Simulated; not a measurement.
# InGaN2: the cost of one run

Program: an electronic-structure code. Level of theory: DFT r2SCAN, scalar-relativistic, plane waves, PAW. These are calculated values, not measurements.

1 further run of the same task is left out (set aside as unsound or not needed). Runs told in other sessions of the task aren't counted.

### 1 Starting point

Symmetry: P3m1, No. 156, trigonal system. The conventional cell has a = 3.359 Å, b = 3.359 Å, c = 5.505 Å, α = 90.00°, β = 90.00°, γ = 120.00°. In (site symmetry 3m) has 4 N at 2.10 to 2.18 Å in its first shell of neighbours. Ga (site symmetry 3m) is surrounded by 4 N at 1.92 to 2.03 Å. N (site symmetry 3m) has 1 Ga at 1.92 Å and 3 In at 2.10 Å in its first shell of neighbours. N (site symmetry 3m) is surrounded by 3 Ga at 2.03 Å and 1 In at 2.18 Å.

Coordinates:

```cif
data_structure
_symmetry_space_group_name_H-M 'P 1'
_symmetry_Int_Tables_number 1
_cell_length_a 3.3594
_cell_length_b 3.3594
_cell_length_c 5.5049
_cell_angle_alpha 90.000
_cell_angle_beta 90.000
_cell_angle_gamma 120.000
_cell_volume 53.80
loop_
_atom_site_label
_atom_site_type_symbol
_atom_site_fract_x
_atom_site_fract_y
_atom_site_fract_z
_atom_site_occupancy
In1 In 0.00000 0.00000 0.99764 1
Ga1 Ga 0.66667 0.33333 0.49549 1
N1 N 0.66667 0.33333 0.14619 1
N2 N 0.00000 0.00000 0.60229 1
```

It goes back to an entry of the Materials Project, which need not be the stable form.

This cell was relaxed beforehand with the same method: volume 13.45 Å³/atom, gap on the mesh 0.67 eV.

### 2 The scan: a strain scan

The cell is strained by ε times the Voigt pattern (0, 1, 0, 0, 0, 0) (xx, yy, zz, yz, xz, xy; engineering shear), with fractional coordinates fixed (clamped ions). The stress on the pattern is the sum of the stress components weighted by it, tension positive.

### 3 ε = -0.1500

input.yaml

```yaml
crystal:
  lattice:
    - [3.35937331, 0.0, 0.0]
    - [-1.679686655, 2.4729072331, 0.0]
    - [0.0, 0.0, 5.5048904207]
  atoms:
    - { symbol: In, position: [0.0, 0.0, 0.9976350861] }
    - { symbol: Ga, position: [0.6666666667, 0.3333333333, 0.4954855882] }
    - { symbol: "N", position: [0.6666666667, 0.3333333333, 0.1461883372] }
    - { symbol: "N", position: [0.0, 0.0, 0.6022899885] }
basis:
  ecutwfc: 500
kpoints:
  mp_grid: { grid: [12, 12, 6] }
hamiltonian:
  xc: r2scan
scf:
  occupations: { method: gaussian, width: 0.05 }
output:
  forces: true
  stress: true
  eigenvalues: true
```

On the command line:

```console
$ dft run input.yaml --threads 1 --pin off --max-ram 2560MiB --backend cpu --events-out ev --progress --plain --runs-dir out
```

**Question.** How long does this run take on 1 thread of AMD EPYC 7R43 (Zen 3), shared host, and how much memory does it need?

About 49 s, with a peak of 0.75 GiB.
